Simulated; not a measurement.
**InH2+ (singlet): trial inputs and their diagnosis at angle H2–In1–H3 = 90.4°**

3 inputs are run for InH2+ (singlet) as typed; the log has to tell whether the result can be used and what must change.

The runs use an electronic-structure code, Gaussian basis; the settings change from run to run.

18 further runs of the same task are left out: 6 for a known fault of the program, 9 that didn't finish, 3 set aside as unsound or not needed.

### Step 1. What is computed

The geometry derives from a PBE0/def2-TZVP stationary point (not a proven minimum). One angle is set to the value named; bond lengths are kept. No spin-orbit coupling is included. Elements past krypton take def2 core potentials.

3 atoms, charge 1, spin multiplicity 1.

Atoms are counted from 1 here; the program's logs count them from 0.

Bond lengths: In1–H2 1.665 Å, In1–H3 1.665 Å. Angles: H2–In1–H3 90.4°.

Coordinates:

```
In   -0.0202    0.0000    0.0000
H     1.1533    0.0000   -1.1817
H     1.1533    0.0000    1.1817
```

### Step 2. Input 1

in.yaml reads:

```yaml
crystal:
  periodic: [false, false, false]
  atoms:
    - {symbol: In, position_ang: [-0.020248, 0.000000, 0.000000]}
    - {symbol: H, position_ang: [1.153250, 0.000000, -1.181719]}
    - {symbol: H, position_ang: [1.153250, 0.000000, 1.181719]}
basis:
  gaussian: {orbitals: def2-SVP}
total_charge: 1
hamiltonian: {xc: pbe0}
correlation: {method: sc_nevpt2, electrons: outside_noble_gas, active_space: {window: {electrons: 2, orbitals: 2}}}
```

Started as:

```sh
$ dft run in.yaml --threads 1 --pin off --events-out ev --progress --plain --max-ram 2393MiB
```

Output:

```text
Error: invalid value for `correlation.active_space`: it starts from restricted Hartree–Fock orbitals; set hamiltonian.xc: hf without magnetization.spin_polarized
```

It took 0.03 s on 1 thread of AMD EPYC 9R45, shared host.

What is wrong: The run was refused. An active space is asked on a functional's orbitals. Fix: start from Hartree-Fock.

### Step 3. Input 2

in.yaml reads:

```yaml
crystal:
  periodic: [false, false, false]
  atoms:
    - {symbol: In, position_ang: [-0.020248, 0.000000, 0.000000]}
    - {symbol: H, position_ang: [1.153250, 0.000000, -1.181719]}
    - {symbol: H, position_ang: [1.153250, 0.000000, 1.181719]}
basis:
  gaussian: {orbitals: def2-mTZVP}
total_charge: 1
correlation: {active_space: {ras: {orbitals: [2, 0, 31], electrons: 1, max_holes: 2, max_particles: 2}, fixed_orbitals: true}}
output: {forces: true}
```

Same command.

Output:

```text
Functional definition: HF
  name "HF"
  cite "Fock, Z. Phys. 61, 126 (1930) doi:10.1007/BF01340294"
  parent pbe
  exchange = exact_x
  correlation = 0
509 factors; integrals over basis functions are off by at most 1.7e-4 eV
mean field evaluation 1: about -5169.6028 eV, gradient 1.1e1 eV
mean field evaluation 2: about -5169.6039 eV, gradient 1.1e1 eV
mean field evaluation 4: about -5170.2043 eV, gradient 8.1e-1 eV
mean field evaluation 8: about -5170.2085 eV, gradient 6.8e-4 eV
mean field -5170.20850083 eV, -190.0016579122 hartree, gradient 2.3e-6 eV, S^2 0.000000; 0 other end points of the search recorded, 0 dependent functions left out
reference -5170.20850083 eV, -190.0016579122 hartree; 11, 11 occupied and 31, 31 virtual orbitals, 509 factors
Error: 1 electrons in 33 orbitals form no window around the highest filled level of the reference
```

Run time: 0.24 s. Hardware: 1 thread of AMD EPYC 9R45, shared host.

Diagnosis: The run stopped with an error. The electron count of the restricted space is wrong. Cure: count the correlated electrons again.

### Step 4. Input 3

in.yaml reads:

```yaml
crystal:
  periodic: [false, false, false]
  atoms:
    - {symbol: In, position_ang: [-0.020248, 0.000000, 0.000000]}
    - {symbol: H, position_ang: [1.153250, 0.000000, -1.181719]}
    - {symbol: H, position_ang: [1.153250, 0.000000, 1.181719]}
basis:
  gaussian: {orbitals: def2-SVPD}
total_charge: 1
magnetization: {spin_polarized: false, initial_magnetization: 1}
correlation: {active_space: {ras: {orbitals: [6, 1, 37], electrons: 13, max_holes: 2, max_particles: 2}, fixed_orbitals: true}}
```

Same command.

Output:

```text
Error: a molecule whose nuclei and cores have a total charge of 23 cannot have a net charge of 1 together with 1 unpaired electrons
```

Run time: 0.03 s. Hardware: 1 thread of AMD EPYC 9R45, shared host.

Diagnosis: The run was refused. The number of unpaired electrons doesn't fit the electron count. Fix: make charge and initial_magnetization agree.

### Step 5. Summary

```tsv
input	level	ended	cause	time
1	NEVPT2(2,2)/def2-SVP	refused	an active space is asked on a functional's orbitals	0.03 s
2	CISD/def2-mTZVP	stopped by an error	the electron count of the restricted space is wrong	0.24 s
3	CISD/def2-SVPD	refused	the number of unpaired electrons doesn't fit the electron count	0.03 s
```

2 refused, 1 stopped by an error.
